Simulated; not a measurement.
# K2PtCl4: normal modes, part 3 of 3

Aim: for K2PtCl4, relax the cell and get the zone-centre phonons.

DFT PBE, scalar-relativistic, plane waves, PAW. Earlier steps stand in the parts before.

### Step 4. Zero of the scan

Input file input.yaml:

```yaml
crystal:
  lattice:
    - [7.1324065207, 0.0, 0.0]
    - [0.0, 7.1324065207, 0.0]
    - [0.0, 0.0, 4.2580121997]
  atoms:
    - { symbol: K, position: [0.0, 0.5, 0.5] }
    - { symbol: K, position: [0.5, 0.0, 0.5] }
    - { symbol: Pt, position: [0.0, 0.0, 0.0] }
    - { symbol: Cl, position: [0.2305637512, 0.2305637512, 0.0] }
    - { symbol: Cl, position: [0.7694362488, 0.2305637512, 0.0] }
    - { symbol: Cl, position: [0.7694362488, 0.7694362488, 0.0] }
    - { symbol: Cl, position: [0.2305637512, 0.7694362488, 0.0] }
basis:
  ecutwfc: 420
kpoints:
  mp_grid: { grid: [4, 4, 6] }
hamiltonian:
  xc: pbe
scf:
  occupations: { method: gaussian, width: 0.05 }
output:
  forces: true
  stress: true
  eigenvalues: true
```

Run with:

```console
dft run input.yaml --threads 2 --pin off --max-ram 5120MiB --backend cpu --events-out ev --progress --plain --runs-dir out
```

The log of the run:

```text
Warning: RAYON_NUM_THREADS=2 ignored (pool sized by the plan → 2); use --threads N
Engine: dft, x86_64-unknown-linux-gnu
Pseudopotentials: kind: paw
Pseudopotential: K, paw, valence charge 9, recommended cutoff 420 eV (normal), K.paw
Pseudopotential: Pt, paw, valence charge 18, recommended cutoff 420 eV (normal), Pt.paw
Pseudopotential: Cl, paw, valence charge 7, recommended cutoff 420 eV (normal), Cl.paw
Functional definition: PBE
  parameter kappa = 0.804
  parameter beta = 0.06672455060314922
  exchange = pbe_x(kappa = kappa, mu = beta*pi^2/3)
  correlation = pbe_c(beta = beta)
Crystal: 7 atoms, lattice volume = 216.610 Å³
Basis set: ecut = 420 eV, 4227 PW (Γ), exchange–correlation on 96×96×60 points (8 copies of the dense FFT grid, shifted against one another)
Bands: 39, of which v1, the nominal top of the filled ones, is band 32 counted from 1 (31 counted from 0)
Symmetry: 16 space group operations
Space group: P4/mmm (ITA 123), of the structure as read, at distance tolerance 6.0e-5 Å
k-points: 24 of 96
Non-local potential: K, projectors of the file, l = 0: 3, l = 1: 2, l = 2: 2
Non-local potential: Pt, projectors of the file, l = 0: 3, l = 1: 2, l = 2: 2, l = 3: 1
Non-local potential: Cl, projectors of the file, l = 0: 2, l = 1: 2, l = 2: 2
PAW form: soft (Blöchl's): semilocal exchange-correlation on the pseudo side does not see the compensation charge
PAW one-centre angular grid: K, 110 points (default); XC on 64 Gauss nodes
PAW one-centre angular grid: Pt, 590 points (default); XC on 64 Gauss nodes
PAW one-centre angular grid: Cl, 110 points (default); XC on 64 Gauss nodes
Initial density: superposition of atomic densities (neutral atoms: chi_scale 0, normalization atom), corrected by the library's trained network
Initial wavefunctions: pseudopotential atomic-orbital guess
Functional: x = pbe(κ = 0.804, μ = 0.2195149727645171), c = pbe(β = 0.06672455060314922)
SCF iter   1: F=—  HF=-19926.072567 eV  |F-HF|=—  |Δ(HF+E_count)|=         —  Δρ=9.49e-4  dr2=1.71e-3  ethr=1.77e-3  ⟨swp⟩=7.7  Hψ=4105  notcnv=0  defer=10
preconditioner: auto → Resta (q_TF=auto, 2.227 Å⁻¹)  ε∞=3.2  [insulator: Δε(μ)=1.830 eV  Ē_g=12.220 eV  σ=0.050 eV  W_gap=1.00  n_scr=38 (ndim 8)  ℏωp=18.2 eV  f_vac=0.165  D(μ)=0.00/eV (n_scr^D=0)  ε∞_Penn≈3.2]
SCF iter   2: F=—  HF=-19926.074853 eV  |F-HF|=—  |Δ(HF+E_count)|=   2.29e-3  Δρ=5.51e-4  dr2=3.89e-4  ethr=2.67e-6  ⟨swp⟩=2.9  Hψ=2074  notcnv=0  defer=30
SCF iter   3: F=—  HF=-19926.075009 eV  |F-HF|=—  |Δ(HF+E_count)|=   1.56e-4  Δρ=3.04e-4  dr2=7.60e-5  ethr=6.07e-7  ⟨swp⟩=2.0  Hψ=1215  notcnv=0  defer=10
automatic band count: iteration 3 solves 38 bands in place of 39: the levels show a gap, and the empty bands left out lie too high to hold charge; the band table lists the bands solved (type scf.n_extra_bands for more)
SCF iter   4: F=—  HF=-19926.075260 eV  |F-HF|=—  |Δ(HF+E_count)|=   2.51e-4  Δρ=3.93e-5  dr2=3.21e-6  ethr=1.19e-7  ⟨swp⟩=2.0  Hψ=1564  notcnv=0  defer=10
SCF iter   5: F=—  HF=-19926.075261 eV  |F-HF|=—  |Δ(HF+E_count)|=   1.54e-6  Δρ=1.63e-5  dr2=7.49e-7  ethr=5.02e-9  ⟨swp⟩=2.0  Hψ=1212  notcnv=0  defer=10
SCF iter   6: F=-19926.075261 eV  HF=-19926.075261 eV  |F-HF|=2.87e-8  |Δ(HF+E_count)|=   1.15e-8  Δρ=3.64e-6  dr2=5.88e-8  ethr=1.56e-10  ⟨swp⟩=7.5  Hψ=4472  notcnv=0
SCF 1 converged in 6 iterations: F = -19926.075261 eV  dr2 = 5.88e-8
SCF converged after 6 iterations
Free energy (F): -19926.075261 eV
Harris-Foulkes:  -19926.075261 eV  (|F-HF|=2.87e-8)
Internal energy: -19926.075261 eV  (E = F + TS)
E sigma→0 (E₀):  -19926.075261 eV
Fermi energy:    3.739999 eV
--- Per-component energies (eV) ---
  E_band       = -775.970862
  E_kinetic    = 1790.504231
  E_local      = -6464.387436  (includes V_loc(G=0)·N_el)
  E_nonlocal   = 339.932135
  E_hartree    = 2505.957283
  E_xc         = -960.171213
  E_vxc        = -1119.904989  (∫ρ·V_xc dr)
  E_paw        = -13655.148309  (= ΣΔE_a)
  E_vpaw       = -334.027203  (= ΣTr[D̂ρ^β])
  E_aug_tail   = 0.000538  (compensation charges beyond the density's cutoff)
  E_ewald      = -3482.762490
  E_smearing   = -0.000000  (= −TS)
  E_closure    = 0.000000  (closes the sum)
  Σ components = -19926.075261   (vs F -19926.075261, Δ=0.00e0)
--- Forces (eV/Å), atoms counted from 1 ---
  atom   1  K      0.00000000    -0.00000000     0.00000000
  atom   2  K      0.00000000     0.00000000     0.00000000
  atom   3  Pt     0.00000000     0.00000000     0.00000000
  atom   4  Cl    -0.00113337    -0.00113337     0.00000000
  atom   5  Cl     0.00113337    -0.00113337     0.00000000
  atom   6  Cl     0.00113337     0.00113337     0.00000000
  atom   7  Cl    -0.00113337     0.00113337     0.00000000
  max |Σ_I F_I| component: 1.73e-18 eV/Å
--- Stress (GPa, compression-positive) ---
       -0.017097       0.000000       0.000000
        0.000000      -0.017097       0.000000
        0.000000       0.000000       0.017670
  P = ⅓ Tr σ = -0.0055 GPa (-0.055 kbar)
--- Band table (eV; the first three rows and the last of 24) ---
  k-point 0: bands = ["-94.1225", "-48.7056", "-48.7056", "-47.7071", "-26.0432", "-26.0417", "-12.0297", "-11.5509", "-11.5509", "-11.4499", "-9.5465", "-9.5465", "-9.4965", "-9.4866", "-9.4421", "-9.4421", "-2.4066", "-1.8643", "-1.6149", "-0.5446", "-0.5446", "-0.0396", "-0.0396", "0.4856", "1.0612", "1.0685", "1.0685", "1.5179", "1.8514", "2.1447", "2.7651", "2.7651", "5.4528", "6.4592", "8.0327", "9.2547", "9.4478", "9.4478"]
  k-point 1: bands = ["-94.1225", "-48.7056", "-48.7056", "-47.7073", "-26.0417", "-26.0403", "-12.0361", "-11.5249", "-11.5249", "-11.4402", "-9.5416", "-9.5416", "-9.5181", "-9.4912", "-9.4666", "-9.4666", "-2.3813", "-1.8583", "-1.5556", "-0.5459", "-0.5459", "-0.1336", "-0.1336", "0.2202", "0.9102", "1.0560", "1.0560", "1.5367", "2.0780", "2.1812", "2.7207", "2.7207", "5.4594", "6.7621", "8.3459", "8.8401", "9.4702", "9.7445"]
  k-point 2: bands = ["-94.1225", "-48.7056", "-48.7056", "-47.7076", "-26.0389", "-26.0377", "-12.0494", "-11.4706", "-11.4706", "-11.4206", "-9.5800", "-9.5363", "-9.5363", "-9.5137", "-9.5137", "-9.4791", "-2.3304", "-1.8459", "-1.4379", "-0.5494", "-0.5494", "-0.3116", "-0.3116", "-0.2035", "0.6312", "1.0328", "1.0328", "1.5750", "2.2592", "2.5144", "2.6376", "2.6376", "5.4725", "7.4089", "7.6214", "9.1927", "9.5444", "9.6518"]
  k-point 23: bands = ["-94.1225", "-48.7056", "-48.7056", "-47.7078", "-26.0369", "-26.0369", "-11.9007", "-11.5069", "-11.5021", "-11.5021", "-9.5580", "-9.5445", "-9.5301", "-9.5155", "-9.5155", "-9.5113", "-2.1346", "-1.9557", "-1.2635", "-0.5401", "-0.5401", "-0.2015", "-0.2015", "-0.0294", "0.4645", "0.6327", "0.6327", "0.9221", "2.5432", "2.5432", "2.6208", "2.7869", "4.8045", "7.7109", "9.3457", "9.4401", "9.9299", "9.9299"]
```

It took 3.2 s on 2 threads of Intel Xeon 6975P-C (Granite Rapids), shared host; peak memory 0.56 GiB.

Reference values: F = -19926.0753 eV; pressure -0.01 GPa; largest force 0.002 eV/Å; gap on the mesh 1.84 eV.

### Step 5. Changed: ecutwfc 51.4 Ry, xc r2scan

input.yaml, as its differences from that of step 4:

```diff
@@ -14,3 +14,3 @@
 basis:
-  ecutwfc: 420
+  ecutwfc: "51.4 Ry"
 kpoints:
@@ -18,3 +18,3 @@
 hamiltonian:
-  xc: pbe
+  xc: r2scan
 scf:
@@ -23,3 +23,3 @@
   forces: true
+  eigenvalues: true
   stress: true
-  eigenvalues: true
```

Run with:

```console
dft run input.yaml --threads 2 --pin off --max-ram 5120MiB --backend cpu --events-out ev --progress --plain --runs-dir out
```

The log of the run, cut to the lines that bear on the results:

```text
Warning: RAYON_NUM_THREADS=2 ignored (pool sized by the plan → 2); use --threads N
[...]
[... 1 set-up line as earlier in the session ...]
Pseudopotential: K, paw, valence charge 9, recommended cutoff 500 eV (meta_gga), K.paw
Pseudopotential: Pt, paw, valence charge 18, recommended cutoff 500 eV (meta_gga), Pt.paw
Pseudopotential: Cl, paw, valence charge 7, recommended cutoff 500 eV (meta_gga), Cl.paw
Functional definition: r2SCAN
[...]
Crystal: 7 atoms, lattice volume = 216.610 Å³
[...]
  atom   4  Cl    -0.07904379    -0.07904379     0.00000000
  atom   5  Cl     0.07904379    -0.07904379     0.00000000
  atom   6  Cl     0.07904379     0.07904379     0.00000000
  atom   7  Cl    -0.07904379     0.07904379     0.00000000
[...]
--- Stress (GPa, compression-positive) ---
       -1.033047       0.000000       0.000000
        0.000000      -1.033047       0.000000
        0.000000       0.000000      -0.886792
  P = ⅓ Tr σ = -0.9843 GPa (-9.843 kbar)
--- Band table (eV; the first three rows and the last of 24) ---
[...]
```

Wall time 11 s (2 threads of Intel Xeon 6975P-C (Granite Rapids), shared host); peak memory 1.4 GiB.

| run | ending | energy change | pressure (GPa) | gap (eV) | force (eV/Å) | cycles | time |
| --- | --- | --- | --- | --- | --- | --- | --- |
| step 4 | converged | - | 0.0 | 1.84 | 0.00 | 6 | 3.2 s |
| variant | converged | not comparable | -1.0 | 2.19 | 0.11 | 7 | 11 s |

Total energies don't compare across a change of functional; the pressure goes from 0.0 to -1.0 GPa, the gap on the mesh goes from 1.84 to 2.19 eV and the largest force goes from 0.00 to 0.11 eV/Å. The cutoff changed too. Cost: 7 SCF cycles against 6, 11 s against 3.2 s.

### Step 6. Zone-centre phonons by finite displacements

input.yaml, as its differences from that of step 4:

```diff
@@ -22,4 +22,8 @@
 output:
-  forces: true
-  stress: true
   eigenvalues: true
+phonons:
+  method: fd
+  supercell: [1, 1, 1]
+  amplitude: 0.02
+  eigenvectors: true
+  dielectric: false
```

Run with:

```console
dft run input.yaml --threads 2 --pin off --max-ram 5120MiB --backend cpu --events-out ev --progress --plain --runs-dir out
```

The log of the run, cut to the lines that bear on the results:

```text
Warning: RAYON_NUM_THREADS=2 ignored (pool sized by the plan → 2); use --threads N
[...]
[... 5 set-up lines as earlier in the session ...]
[...]
Crystal: 7 atoms, lattice volume = 216.610 Å³
[...]
  largest component of a force at the reference: 1.1e-3 eV/Å
  ASR residual per site (eV/Å²): 1.71e-4 1.71e-4 7.11e-3 1.96e-3 1.96e-3 1.96e-3 1.96e-3
  Γ frequencies (cm⁻¹): 0.00 0.00 0.00 66.79 66.79 71.60 75.21 75.21 85.95 86.86 95.39 95.39 107.68 149.19 173.13 173.13 179.77 291.64 304.16 304.16 316.07
  density of states and harmonic sums: on the 9×9×15 q-mesh, interpolated from the force constants of a 1×1×1 supercell (no non-analytic term)
  largest difference from the sums on the solved wave vectors: F 8.47e-1 eV, S 1.11e-3 and C_V 2.58e-4 eV/K
[...]
```

It took 30 s on 2 threads of Intel Xeon 6975P-C (Granite Rapids), shared host; peak memory 0.73 GiB.

Wavenumbers in cm⁻¹, from the file of eigenvectors (i: imaginary; no LO–TO term): 1: 0, 2: 0, 3: 0, 4: 67, 5: 67, 6: 72, 7: 75, 8: 75, 9: 86, 10: 87, 11: 95, 12: 95, 13: 108, 14: 149, 15: 173, 16: 173, 17: 180, 18: 292, 19: 304, 20: 304, 21: 316. Three modes near zero are the rigid translations.

### Step 7. Results

The summary covers parts 1 to 3. Changes of volume or cell count from the first structure of part 1.

| quantity | value |
| --- | --- |
| relaxed cell | a = 7.132 Å, b = 7.132 Å, c = 4.258 Å, α = 90.00°, β = 90.00°, γ = 90.00° |
| space group (0.01 Å) | P4/mmm (No. 123) |
| volume | 30.94 Å³/atom |
| formation energy (elements from runs with the same settings, not shown) | -1.39 eV/atom |
| modes | 21 from 0 to 316 cm⁻¹ |
| step 5, run with ecutwfc 51.4 Ry, xc r2scan (against step 4) | converged; the pressure goes from 0.0 to -1.0 GPa; the gap on the mesh goes from 1.84 to 2.19 eV |

**Reading.** The cell grew by 5.9 % in volume on relaxing. PBE usually gives cells somewhat too large. The cell is stable against its own zone-centre modes, which says nothing of other wave vectors. These runs have no spin-orbit coupling; with Pt it would split and shift bands.

These are semilocal Kohn-Sham gaps, which aren't the measured quantity. Such gaps usually fall short of the measured ones.
